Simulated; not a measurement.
# TiO2: properties of a relaxed candidate, part 3 of 3

Aim: for this structure of TiO2, see whether it has a gap, which orbitals make up the states near it and how charge is shared, tighten the relaxation, test it by its phonons and get its elastic tensor.

DFT PBE, scalar-relativistic, plane waves, PAW. The steps go on from the part before.

## (5) Phonons at the zone centre

input.yaml reads:

```yaml
crystal:
  lattice:
    - [4.6433456683, 0.0, 0.0]
    - [0.0, 4.6433456683, 0.0]
    - [0.0, 0.0, 2.9639135227]
  atoms:
    - { symbol: Ti, position: [0.0, 0.0, 0.0] }
    - { symbol: Ti, position: [0.5, 0.5, 0.5] }
    - { symbol: O, position: [0.3051284871, 0.3051284871, 0.0] }
    - { symbol: O, position: [0.1948715129, 0.8051284871, 0.5] }
    - { symbol: O, position: [0.6948715129, 0.6948715129, 0.0] }
    - { symbol: O, position: [0.8051284871, 0.1948715129, 0.5] }
basis:
  ecutwfc: 420
kpoints:
  mp_grid: { grid: [6, 6, 12] }
hamiltonian:
  xc: pbe
scf:
  occupations: { method: fixed }
output:
  eigenvalues: true
phonons:
  method: dfpt
  dielectric: true
  rigid_motions: translations
  eigenvectors: true
```

Command:

```bash
> dft run input.yaml --threads 1 --pin off --max-ram 2560MiB --backend cpu --events-out ev --progress --plain --runs-dir out
```

The log of the run:

```text
Warning: RAYON_NUM_THREADS=1 ignored (pool sized by the plan → 1); use --threads N
Engine: dft, x86_64-unknown-linux-gnu
Pseudopotentials: kind: paw
Pseudopotential: Ti, paw, valence charge 12, recommended cutoff 420 eV (normal), Ti.paw
Pseudopotential: O, paw, valence charge 6, recommended cutoff 420 eV (normal), O.paw
Functional definition: PBE
  parameter kappa = 0.804
  parameter beta = 0.06672455060314922
  exchange = pbe_x(kappa = kappa, mu = beta*pi^2/3)
  correlation = pbe_c(beta = beta)
Crystal: 6 atoms, lattice volume = 63.904 Å³
Basis set: ecut = 420 eV, 1241 PW (Γ), exchange–correlation on 64×64×40 points (8 copies of the dense FFT grid, shifted against one another)
Bands: 30, of which v1, the nominal top of the filled ones, is band 24 counted from 1 (23 counted from 0)
Symmetry: 16 space group operations
k-points: 220 of 432 (irreducible under 1 space group operation, time reversal used)
Non-local potential: Ti, projectors of the file, l = 0: 3, l = 1: 2, l = 2: 3, l = 3: 1
Non-local potential: O, projectors of the file, l = 0: 2, l = 1: 2, l = 2: 1
PAW form: soft (Blöchl's): semilocal exchange-correlation on the pseudo side does not see the compensation charge
PAW one-centre angular grid: Ti, 590 points (default); XC on 64 Gauss nodes
PAW one-centre angular grid: O, 110 points (default); XC on 64 Gauss nodes
Initial density: superposition of atomic densities (neutral atoms: chi_scale 0, normalization atom), corrected by the library's trained network
Initial wavefunctions: pseudopotential atomic-orbital guess
Functional: x = pbe(κ = 0.804, μ = 0.2195149727645171), c = pbe(β = 0.06672455060314922)
SCF iter   1: F=—  HF=-7277.304179 eV  |F-HF|=—  |Δ(HF+E_count)|=         —  Δρ=2.27e-3  dr2=2.16e-3  ethr=1.77e-3  ⟨swp⟩=3.7  Hψ=24533  notcnv=0  defer=471
preconditioner: auto → Resta (q_TF=auto, 2.601 Å⁻¹)  ε∞=9.0  [insulator: Δε(μ)=1.837 eV  Ē_g=9.289 eV  n_scr=18 (ndim 8)  ℏωp=26.3 eV  f_vac=0.021  ε∞_Penn≈9.0]
SCF iter   2: F=—  HF=-7277.304872 eV  |F-HF|=—  |Δ(HF+E_count)|=   6.93e-4  Δρ=1.39e-3  dr2=6.77e-4  ethr=4.50e-6  ⟨swp⟩=2.7  Hψ=12955  notcnv=0  defer=880
SCF iter   3: F=—  HF=-7277.305071 eV  |F-HF|=—  |Δ(HF+E_count)|=   1.99e-4  Δρ=6.74e-4  dr2=1.50e-4  ethr=1.41e-6  ⟨swp⟩=2.0  Hψ=9349  notcnv=0  defer=880
SCF iter   4: F=—  HF=-7277.305235 eV  |F-HF|=—  |Δ(HF+E_count)|=   1.65e-4  Δρ=2.69e-4  dr2=2.91e-5  ethr=3.13e-7  ⟨swp⟩=2.8  Hψ=9803  notcnv=0  defer=380
SCF iter   5: F=—  HF=-7277.305267 eV  |F-HF|=—  |Δ(HF+E_count)|=   3.13e-5  Δρ=5.69e-5  dr2=1.96e-6  ethr=6.06e-8  ⟨swp⟩=2.1  Hψ=9099  notcnv=0  defer=323
SCF iter   6: F=—  HF=-7277.305267 eV  |F-HF|=—  |Δ(HF+E_count)|=   1.33e-7  Δρ=7.92e-6  dr2=6.37e-8  ethr=4.09e-9  ⟨swp⟩=2.1  Hψ=9252  notcnv=0  defer=323
SCF iter   7: F=—  HF=-7277.305267 eV  |F-HF|=—  |Δ(HF+E_count)|=   3.53e-8  Δρ=2.60e-6  dr2=4.28e-9  ethr=1.33e-10  ⟨swp⟩=2.0  Hψ=9683  notcnv=0  defer=323
SCF iter   8: F=-7277.305267 eV  HF=-7277.305267 eV  |F-HF|=1.36e-10  |Δ(HF+E_count)|=   5.08e-9  Δρ=3.92e-7  dr2=7.04e-11  ethr=1.00e-12  ⟨swp⟩=9.9  Hψ=40149  notcnv=0
SCF 1 converged in 8 iterations: F = -7277.305267 eV  dr2 = 7.04e-11
DFPT response loops at Γ: preconditioner auto → Resta (q_TF=auto, 2.601 Å⁻¹)  ε∞=5.7 (no band partly filled); β = 1.00, the filter's whole step (`scf.mixing.beta` (0.50) is not read by the response loops at its default; to damp them type it under 1.00, their step now; it binds the ground state too); Broyden in place of MSR1
```

Run time: 3.8 min. Hardware: 1 thread of Intel Xeon Platinum 8488C (Sapphire Rapids), shared host.

It was stopped at the time limit.

## (6) Elastic constants, atoms relaxed

input.yaml: that of step 5 with these lines changed.

```diff
@@ -21,7 +21,7 @@
 output:
+  forces: true
+  stress: true
   eigenvalues: true
-phonons:
-  method: dfpt
-  dielectric: true
-  rigid_motions: translations
-  eigenvectors: true
+elastic:
+  mode: relaxed_ion
+  stencil: two_point
```

Command:

```bash
> dft run input.yaml --threads 1 --pin off --max-ram 2560MiB --backend cpu --events-out ev --progress --plain --runs-dir out
```

The log of the run:

```text
Warning: RAYON_NUM_THREADS=1 ignored (pool sized by the plan → 1); use --threads N
[... 9 set-up lines as earlier in the session ...]
Crystal: 6 atoms, lattice volume = 63.904 Å³
Basis set: ecut = 420 eV, 1241 PW (Γ), exchange–correlation on 64×64×40 points (8 copies of the dense FFT grid, shifted against one another)
Bands: 30, of which v1, the nominal top of the filled ones, is band 24 counted from 1 (23 counted from 0)
[... 2 set-up lines as earlier in the session ...]
k-points: 70 of 432
[... 8 set-up lines as earlier in the session ...]
SCF iter   1: F=—  HF=-7277.304167 eV  |F-HF|=—  |Δ(HF+E_count)|=         —  Δρ=2.27e-3  dr2=2.16e-3  ethr=1.77e-3  ⟨swp⟩=3.7  Hψ=7800  notcnv=0  defer=157
preconditioner: auto → Resta (q_TF=auto, 2.601 Å⁻¹)  ε∞=9.0  [insulator: Δε(μ)=1.837 eV  Ē_g=9.289 eV  n_scr=18 (ndim 8)  ℏωp=26.3 eV  f_vac=0.021  ε∞_Penn≈9.0]
SCF iter   2: F=—  HF=-7277.304847 eV  |F-HF|=—  |Δ(HF+E_count)|=   6.80e-4  Δρ=1.39e-3  dr2=6.78e-4  ethr=4.49e-6  ⟨swp⟩=2.6  Hψ=4106  notcnv=0  defer=280
SCF iter   3: F=—  HF=-7277.305043 eV  |F-HF|=—  |Δ(HF+E_count)|=   1.96e-4  Δρ=6.75e-4  dr2=1.51e-4  ethr=1.41e-6  ⟨swp⟩=2.0  Hψ=2968  notcnv=0  defer=280
SCF iter   4: F=—  HF=-7277.305207 eV  |F-HF|=—  |Δ(HF+E_count)|=   1.63e-4  Δρ=2.69e-4  dr2=2.91e-5  ethr=3.14e-7  ⟨swp⟩=2.8  Hψ=3109  notcnv=0  defer=129
SCF iter   5: F=—  HF=-7277.305265 eV  |F-HF|=—  |Δ(HF+E_count)|=   5.80e-5  Δρ=5.65e-5  dr2=1.93e-6  ethr=6.06e-8  ⟨swp⟩=2.1  Hψ=2954  notcnv=0  defer=108
SCF iter   6: F=—  HF=-7277.305267 eV  |F-HF|=—  |Δ(HF+E_count)|=   2.05e-6  Δρ=7.81e-6  dr2=6.16e-8  ethr=4.03e-9  ⟨swp⟩=2.1  Hψ=2974  notcnv=0  defer=108
SCF iter   7: F=—  HF=-7277.305267 eV  |F-HF|=—  |Δ(HF+E_count)|=   3.58e-8  Δρ=2.54e-6  dr2=3.99e-9  ethr=1.28e-10  ⟨swp⟩=2.0  Hψ=3073  notcnv=0  defer=108
SCF iter   8: F=—  HF=-7277.305267 eV  |F-HF|=—  |Δ(HF+E_count)|=   4.77e-9  Δρ=3.88e-7  dr2=7.20e-11  ethr=8.31e-12  ⟨swp⟩=2.0  Hψ=3000  notcnv=0  defer=108
SCF iter   9: F=—  HF=-7277.305267 eV  |F-HF|=—  |Δ(HF+E_count)|=  1.57e-10  Δρ=9.25e-8  dr2=4.54e-12  ethr=1.50e-13 (applied; sched 1.00e-12)  ⟨swp⟩=2.0  Hψ=3116  notcnv=0  defer=108
SCF iter  10: F=—  HF=-7277.305267 eV  |F-HF|=—  |Δ(HF+E_count)|=  3.64e-12  Δρ=1.57e-8  dr2=1.29e-13  ethr=9.46e-15 (applied; sched 1.00e-12)  ⟨swp⟩=2.2  Hψ=3049  notcnv=0  defer=108
SCF iter  11: F=-7277.305267 eV  HF=-7277.305267 eV  |F-HF|=0.00e0  |Δ(HF+E_count)|=  1.82e-12  Δρ=6.20e-9  dr2=2.37e-14  ethr=1.00e-12  ⟨swp⟩=8.9  Hψ=8380  notcnv=0
SCF 1 converged in 11 iterations: F = -7277.305267 eV  dr2 = 2.37e-14
relax step   1: F+E_penalty+E_count = -7277.30526666 eV  Δ(F+E_penalty+E_count) = +0.000e0 eV  max|allowed force component| = 1.086e-4 eV/Å  Δτ_max = 0.0000 Å  (11 SCF iters, accepted)
[... 2 set-up lines as earlier in the session ...]
iter 1 solved again at ethr=5.54e-9 eV; its pass at ethr=3.10e-3 eV (dr2=2.66e-6 eV) is discarded
SCF iter   1: F=—  HF=-7277.305238 eV  |F-HF|=—  |Δ(HF+E_count)|=         —  Δρ=1.11e-5  dr2=6.04e-8  ethr=5.54e-9  ⟨swp⟩=3.1  Hψ=13864  notcnv=0  defer=259
preconditioner: auto → Resta (q_TF=auto, 2.601 Å⁻¹)  ε∞=9.0  [insulator: Δε(μ)=1.860 eV  Ē_g=9.305 eV  n_scr=18 (ndim 8)  ℏωp=26.3 eV  f_vac=0.024  ε∞_Penn≈9.0]
SCF iter   2: F=—  HF=-7277.305267 eV  |F-HF|=—  |Δ(HF+E_count)|=   2.89e-5  Δρ=5.39e-6  dr2=1.45e-8  ethr=1.26e-10  ⟨swp⟩=2.0  Hψ=3672  notcnv=0  defer=258
SCF iter   3: F=—  HF=-7277.305267 eV  |F-HF|=—  |Δ(HF+E_count)|=   5.02e-9  Δρ=3.58e-6  dr2=7.96e-9  ethr=3.02e-11  ⟨swp⟩=2.0  Hψ=3112  notcnv=0  defer=259
SCF iter   4: F=—  HF=-7277.305267 eV  |F-HF|=—  |Δ(HF+E_count)|=   1.42e-9  Δρ=8.17e-7  dr2=2.45e-10  ethr=1.66e-11  ⟨swp⟩=2.0  Hψ=2715  notcnv=0  defer=258
SCF iter   5: F=—  HF=-7277.305267 eV  |F-HF|=—  |Δ(HF+E_count)|=  2.36e-11  Δρ=3.94e-7  dr2=5.89e-11  ethr=5.10e-13 (applied; sched 1.00e-12)  ⟨swp⟩=2.6  Hψ=3349  notcnv=0  defer=258
SCF iter   6: F=—  HF=-7277.305267 eV  |F-HF|=—  |Δ(HF+E_count)|=  5.46e-12  Δρ=5.59e-8  dr2=2.20e-12  ethr=1.23e-13 (applied; sched 1.00e-12)  ⟨swp⟩=2.1  Hψ=3330  notcnv=0  defer=258
SCF iter   7: F=—  HF=-7277.305267 eV  |F-HF|=—  |Δ(HF+E_count)|=  1.82e-12  Δρ=1.86e-8  dr2=2.51e-13  ethr=4.59e-15 (applied; sched 1.00e-12)  ⟨swp⟩=2.9  Hψ=3505  notcnv=0  defer=258
SCF iter   8: F=-7277.305267 eV  HF=-7277.305267 eV  |F-HF|=9.09e-13  |Δ(HF+E_count)|=  9.09e-13  Δρ=4.40e-9  dr2=1.02e-14  ethr=1.00e-12  ⟨swp⟩=4.0  Hψ=6566  notcnv=0
SCF 2 converged in 8 iterations: F = -7277.305267 eV  dr2 = 1.02e-14
relax step   2: F+E_penalty+E_count = -7277.30526666 eV  Δ(F+E_penalty+E_count) = -1.630e-9 eV  max|allowed force component| = 6.394e-5 eV/Å  Δτ_max = 0.0000 Å  (8 SCF iters, accepted)
[... 1 set-up line as earlier in the session ...]
iter 1 solved again at ethr=3.35e-12 eV; its pass at ethr=3.10e-3 eV (dr2=1.61e-9 eV) is discarded
SCF iter   1: F=—  HF=-7277.305238 eV  |F-HF|=—  |Δ(HF+E_count)|=         —  Δρ=2.99e-6  dr2=1.80e-9  ethr=3.35e-12  ⟨swp⟩=2.9  Hψ=8931  notcnv=0  defer=133
SCF iter   2: F=—  HF=-7277.305267 eV  |F-HF|=—  |Δ(HF+E_count)|=   2.89e-5  Δρ=1.40e-6  dr2=3.55e-10  ethr=3.35e-12  ⟨swp⟩=3.1  Hψ=4543  notcnv=0  defer=133
SCF iter   3: F=—  HF=-7277.305267 eV  |F-HF|=—  |Δ(HF+E_count)|=  6.91e-11  Δρ=8.81e-7  dr2=1.21e-10  ethr=7.40e-13 (applied; sched 1.00e-12)  ⟨swp⟩=2.4  Hψ=2932  notcnv=0  defer=133
SCF iter   4: F=—  HF=-7277.305267 eV  |F-HF|=—  |Δ(HF+E_count)|=  7.64e-11  Δρ=4.69e-7  dr2=8.61e-11  ethr=2.52e-13 (applied; sched 1.00e-12)  ⟨swp⟩=2.9  Hψ=4013  notcnv=0  defer=133
SCF iter   5: F=—  HF=-7277.305267 eV  |F-HF|=—  |Δ(HF+E_count)|=  3.64e-12  Δρ=5.30e-8  dr2=1.14e-12  ethr=1.79e-13 (applied; sched 1.00e-12)  ⟨swp⟩=2.1  Hψ=2825  notcnv=0  defer=133
SCF iter   6: F=—  HF=-7277.305267 eV  |F-HF|=—  |Δ(HF+E_count)|=    0.00e0  Δρ=2.65e-8  dr2=1.61e-13  ethr=2.38e-15 (applied; sched 1.00e-12)  ⟨swp⟩=2.2  Hψ=3224  notcnv=0  defer=133
SCF iter   7: F=-7277.305267 eV  HF=-7277.305267 eV  |F-HF|=3.64e-12  |Δ(HF+E_count)|=  9.09e-13  Δρ=1.51e-8  dr2=3.90e-14  ethr=1.00e-12  ⟨swp⟩=4.3  Hψ=6567  notcnv=0
SCF 3 converged in 7 iterations: F = -7277.305267 eV  dr2 = 3.90e-14
relax step   3: F+E_penalty+E_count = -7277.30526666 eV  Δ(F+E_penalty+E_count) = -8.622e-10 eV  max|allowed force component| = 5.372e-8 eV/Å  Δτ_max = 0.0000 Å  (7 SCF iters, accepted)
[... from here on, the SCF cycles and remarks between the steps are left out ...]
relax step   1: F+E_penalty+E_count = -7277.30505022 eV  Δ(F+E_penalty+E_count) = +0.000e0 eV  max|allowed force component| = 9.784e-3 eV/Å  Δτ_max = 0.0000 Å  (11 SCF iters, accepted)
relax step   2: F+E_penalty+E_count = -7277.30507097 eV  Δ(F+E_penalty+E_count) = -2.076e-5 eV  max|allowed force component| = 1.691e-3 eV/Å  Δτ_max = 0.0010 Å  (9 SCF iters, accepted)
relax step   3: F+E_penalty+E_count = -7277.30507829 eV  Δ(F+E_penalty+E_count) = -7.315e-6 eV  max|allowed force component| = 1.301e-3 eV/Å  Δτ_max = 0.0012 Å  (9 SCF iters, accepted)
relax step   4: F+E_penalty+E_count = -7277.30507926 eV  Δ(F+E_penalty+E_count) = -9.690e-7 eV  max|allowed force component| = 4.605e-5 eV/Å  Δτ_max = 0.0005 Å  (8 SCF iters, accepted)
relax step   1: F+E_penalty+E_count = -7277.30504744 eV  Δ(F+E_penalty+E_count) = +0.000e0 eV  max|allowed force component| = 9.858e-3 eV/Å  Δτ_max = 0.0000 Å  (11 SCF iters, accepted)
relax step   2: F+E_penalty+E_count = -7277.30507591 eV  Δ(F+E_penalty+E_count) = -2.848e-5 eV  max|allowed force component| = 2.203e-4 eV/Å  Δτ_max = 0.0026 Å  (9 SCF iters, accepted)
relax step   3: F+E_penalty+E_count = -7277.30507594 eV  Δ(F+E_penalty+E_count) = -2.575e-8 eV  max|allowed force component| = 1.887e-6 eV/Å  Δτ_max = 0.0001 Å  (8 SCF iters, accepted)
iter 1 solved again at ethr=2.28e-12 eV; its pass at ethr=3.10e-3 eV (dr2=1.10e-9 eV) is discarded
SCF iter   1: F=—  HF=-7277.305045 eV  |F-HF|=—  |Δ(HF+E_count)|=         —  Δρ=2.86e-6  dr2=1.19e-9  ethr=2.28e-12  ⟨swp⟩=2.2  Hψ=13368  notcnv=0  defer=178
SCF iter   2: F=—  HF=-7277.305076 eV  |F-HF|=—  |Δ(HF+E_count)|=   3.11e-5  Δρ=1.37e-6  dr2=3.10e-10  ethr=2.28e-12  ⟨swp⟩=3.9  Hψ=8810  notcnv=0  defer=178
SCF iter   3: F=—  HF=-7277.305076 eV  |F-HF|=—  |Δ(HF+E_count)|=  6.28e-11  Δρ=8.98e-7  dr2=1.08e-10  ethr=6.46e-13 (applied; sched 1.00e-12)  ⟨swp⟩=1.3  Hψ=3474  notcnv=0  defer=178
SCF iter   4: F=—  HF=-7277.305076 eV  |F-HF|=—  |Δ(HF+E_count)|=  2.82e-11  Δρ=7.03e-7  dr2=6.94e-11  ethr=2.25e-13 (applied; sched 1.00e-12)  ⟨swp⟩=1.0  Hψ=3185  notcnv=0  defer=178
SCF iter   5: F=—  HF=-7277.305076 eV  |F-HF|=—  |Δ(HF+E_count)|=  3.00e-11  Δρ=4.11e-7  dr2=2.38e-11  ethr=1.45e-13 (applied; sched 1.00e-12)  ⟨swp⟩=1.0  Hψ=3187  notcnv=0  defer=178
SCF iter   6: F=—  HF=-7277.305076 eV  |F-HF|=—  |Δ(HF+E_count)|=  5.46e-12  Δρ=3.42e-7  dr2=1.72e-11  ethr=4.97e-14 (applied; sched 1.00e-12)  ⟨swp⟩=1.3  Hψ=3272  notcnv=0  defer=178
SCF iter   7: F=—  HF=-7277.305076 eV  |F-HF|=—  |Δ(HF+E_count)|=  3.64e-12  Δρ=2.88e-7  dr2=1.19e-11  ethr=3.59e-14 (applied; sched 1.00e-12)  ⟨swp⟩=1.1  Hψ=3206  notcnv=0  defer=178
SCF iter   8: F=—  HF=-7277.305076 eV  |F-HF|=—  |Δ(HF+E_count)|=  4.55e-12  Δρ=2.22e-7  dr2=7.25e-12  ethr=2.49e-14 (applied; sched 1.00e-12)  ⟨swp⟩=1.1  Hψ=3190  notcnv=0  defer=178
SCF iter   9: F=—  HF=-7277.305076 eV  |F-HF|=—  |Δ(HF+E_count)|=    0.00e0  Δρ=1.24e-7  dr2=2.22e-12  ethr=1.51e-14 (applied; sched 1.00e-12)  ⟨swp⟩=1.3  Hψ=3270  notcnv=0  defer=178
SCF iter  10: F=-7277.305076 eV  HF=-7277.305076 eV  |F-HF|=1.82e-12  |Δ(HF+E_count)|=  2.73e-12  Δρ=1.60e-9  dr2=1.52e-15  ethr=1.00e-12  ⟨swp⟩=3.8  Hψ=13469  notcnv=0
SCF 13 converged in 10 iterations: F = -7277.305076 eV  dr2 = 1.52e-15
iter 1 solved again at ethr=9.26e-6 eV; its pass at ethr=3.10e-3 eV (dr2=4.44e-3 eV) is discarded
SCF iter   1: F=—  HF=-7277.306733 eV  |F-HF|=—  |Δ(HF+E_count)|=         —  Δρ=3.84e-3  dr2=4.55e-3  ethr=9.26e-6  ⟨swp⟩=1.9  Hψ=10563  notcnv=0  defer=256
preconditioner: auto → Resta (q_TF=auto, 2.602 Å⁻¹)  ε∞=8.9  [insulator: Δε(μ)=1.875 eV  Ē_g=9.340 eV  n_scr=18 (ndim 8)  ℏωp=26.3 eV  f_vac=0.024  ε∞_Penn≈8.9]
SCF iter   2: F=—  HF=-7277.305138 eV  |F-HF|=—  |Δ(HF+E_count)|=   1.59e-3  Δρ=1.63e-3  dr2=8.62e-4  ethr=9.26e-6  ⟨swp⟩=2.2  Hψ=3168  notcnv=0  defer=280
SCF iter   3: F=—  HF=-7277.304852 eV  |F-HF|=—  |Δ(HF+E_count)|=   2.86e-4  Δρ=2.51e-4  dr2=3.91e-5  ethr=1.80e-6  ⟨swp⟩=2.7  Hψ=3813  notcnv=0  defer=280
SCF iter   4: F=—  HF=-7277.304878 eV  |F-HF|=—  |Δ(HF+E_count)|=   2.54e-5  Δρ=2.78e-4  dr2=4.36e-5  ethr=8.14e-8  ⟨swp⟩=2.0  Hψ=3312  notcnv=0  defer=280
SCF iter   5: F=—  HF=-7277.304871 eV  |F-HF|=—  |Δ(HF+E_count)|=   6.54e-6  Δρ=5.16e-5  dr2=2.06e-6  ethr=8.14e-8  ⟨swp⟩=2.1  Hψ=2861  notcnv=0  defer=108
SCF iter   6: F=—  HF=-7277.304870 eV  |F-HF|=—  |Δ(HF+E_count)|=   1.35e-6  Δρ=9.72e-6  dr2=8.01e-8  ethr=4.29e-9  ⟨swp⟩=2.0  Hψ=2666  notcnv=0  defer=108
SCF iter   7: F=—  HF=-7277.304870 eV  |F-HF|=—  |Δ(HF+E_count)|=   4.84e-8  Δρ=2.20e-6  dr2=3.97e-9  ethr=1.67e-10  ⟨swp⟩=2.0  Hψ=3070  notcnv=0  defer=108
SCF iter   8: F=—  HF=-7277.304870 eV  |F-HF|=—  |Δ(HF+E_count)|=   5.02e-9  Δρ=5.13e-7  dr2=2.05e-10  ethr=8.27e-12  ⟨swp⟩=2.0  Hψ=2961  notcnv=0  defer=108
SCF iter   9: F=—  HF=-7277.304870 eV  |F-HF|=—  |Δ(HF+E_count)|=  1.96e-10  Δρ=9.53e-8  dr2=5.15e-12  ethr=4.27e-13 (applied; sched 1.00e-12)  ⟨swp⟩=2.0  Hψ=3082  notcnv=0  defer=108
SCF iter  10: F=—  HF=-7277.304870 eV  |F-HF|=—  |Δ(HF+E_count)|=  5.46e-12  Δρ=1.61e-8  dr2=1.12e-13  ethr=1.07e-14 (applied; sched 1.00e-12)  ⟨swp⟩=2.0  Hψ=3116  notcnv=0  defer=108
SCF iter  11: F=-7277.304870 eV  HF=-7277.304870 eV  |F-HF|=1.82e-12  |Δ(HF+E_count)|=  1.82e-12  Δρ=4.59e-9  dr2=1.19e-14  ethr=1.00e-12  ⟨swp⟩=4.0  Hψ=6275  notcnv=0
SCF 14 converged in 11 iterations: F = -7277.304870 eV  dr2 = 1.19e-14
relax step   1: F+E_penalty+E_count = -7277.30486988 eV  Δ(F+E_penalty+E_count) = +0.000e0 eV  max|allowed force component| = 7.254e-3 eV/Å  Δτ_max = 0.0000 Å  (11 SCF iters, accepted)
iter 1 solved again at ethr=7.56e-9 eV; its pass at ethr=3.10e-3 eV (dr2=3.63e-6 eV) is discarded
SCF iter   1: F=—  HF=-7277.304861 eV  |F-HF|=—  |Δ(HF+E_count)|=         —  Δρ=7.97e-5  dr2=3.85e-6  ethr=7.56e-9  ⟨swp⟩=1.9  Hψ=7288  notcnv=0  defer=108
preconditioner: auto → Resta (q_TF=auto, 2.602 Å⁻¹)  ε∞=9.0  [insulator: Δε(μ)=1.866 eV  Ē_g=9.321 eV  n_scr=18 (ndim 8)  ℏωp=26.3 eV  f_vac=0.024  ε∞_Penn≈9.0]
SCF iter   2: F=—  HF=-7277.304881 eV  |F-HF|=—  |Δ(HF+E_count)|=   2.05e-5  Δρ=4.57e-5  dr2=1.35e-6  ethr=7.56e-9  ⟨swp⟩=2.0  Hψ=3033  notcnv=0  defer=108
Step cancelled. What follows is not a result of the run: it is the report of the last solve that finished, which converged after 11 SCF iterations.
Free energy (F): -7277.304870 eV
Harris-Foulkes:  -7277.304870 eV  (|F-HF|=1.82e-12)
Internal energy: -7277.304870 eV  (E = F + TS)
E sigma→0 (E₀):  -7277.304870 eV
Fermi energy:    8.782088 eV
--- Per-component energies (eV) ---
  E_band       = -405.629160
  E_kinetic    = 1244.392159
  E_local      = -3128.830030  (includes V_loc(G=0)·N_el)
  E_nonlocal   = 196.285229
  E_hartree    = 1190.429364
  E_xc         = -492.182835
  E_vxc        = -623.285813  (∫ρ·V_xc dr)
  E_paw        = -2721.513471  (= ΣΔE_a)
  E_vpaw       = -475.059659  (= ΣTr[D̂ρ^β])
  E_aug_tail   = 0.010232  (compensation charges beyond the density's cutoff)
  E_ewald      = -3565.895518
  E_smearing   = -0.000000  (= −TS)
  E_closure    = -0.000000  (closes the sum)
  Σ components = -7277.304870   (vs F -7277.304870, Δ=0.00e0)
--- Forces (eV/Å), atoms counted from 1 ---
  atom   1  Ti     0.00000000    -0.00000000     0.00000000
  atom   2  Ti     0.00000000     0.00000000     0.00000000
  atom   3  O     -0.00725364    -0.00725364     0.00000000
  atom   4  O      0.00725364    -0.00725364     0.00000000
  atom   5  O      0.00725364     0.00725364     0.00000000
  atom   6  O     -0.00725364     0.00725364     0.00000000
  max |Σ_I F_I| component: 1.73e-18 eV/Å
End of that report.
Error: SIGTERM received: cancelled by the caller after 2 completed SCF iterations
```

Run time: 2.1 min. Hardware: 1 thread of Intel Xeon Platinum 8488C (Sapphire Rapids), shared host.

It was stopped at the time limit.

## (7) Outcome

This closing draws on all 3 parts.

| quantity | value |
| --- | --- |
| gap | 1.86 eV, direct on the path |
| Bader charges | Ti +2.28, O -1.14 e |

In words: It has a gap of 1.86 eV, with the valence top at Γ and the conduction bottom at Γ on the path. Of the projected weight, the top eV of the valence band is O 2p (95 %), and the lowest eV of the conduction band Ti 3d (89 %). Against the measured gap of TiO2, 3.03 eV (direct; 1.6 K; quoted in “Shallow Valence Band of Rutile GeO2 and P-type Doping”, 2020, arxiv:2011.08928), the calculated 1.86 eV is off by -1.17 eV. 3 values of this kind are on record in papers (3.02 to 3.05 eV); this one was drawn at random among those near their median. It is a Kohn-Sham gap, without temperature or zero-point motion. Semilocal functionals usually fall short of measured gaps. Bader charges of up to 2.3 e point to polar bonding. Against the measured lattice constant a of TiO2, 4.592 Å (300 K; powder; quoted in “Phonon quarticity induced by changes in phonon-tracked hybridization during lattice expansion and its stabilization of rutile TiO2”, 2015, arxiv:1502.04667), the calculated 4.643 Å is off by +1.1 %. 3 values of this kind are on record in papers (4.592 to 4.594 Å); this one was drawn at random among those near their median. That is the cell relaxed with PBE. Measured lattice constant c of TiO2: 2.958 Å (300 K; powder; quoted in “Phonon quarticity induced by changes in phonon-tracked hybridization during lattice expansion and its stabilization of rutile TiO2”, 2015, arxiv:1502.04667). This calculation gives 2.964 Å (+0.2 %). 2 values of this kind are on record in papers (2.958 to 2.959 Å); this one was drawn at random among those near their median. The calculation is for a static lattice.
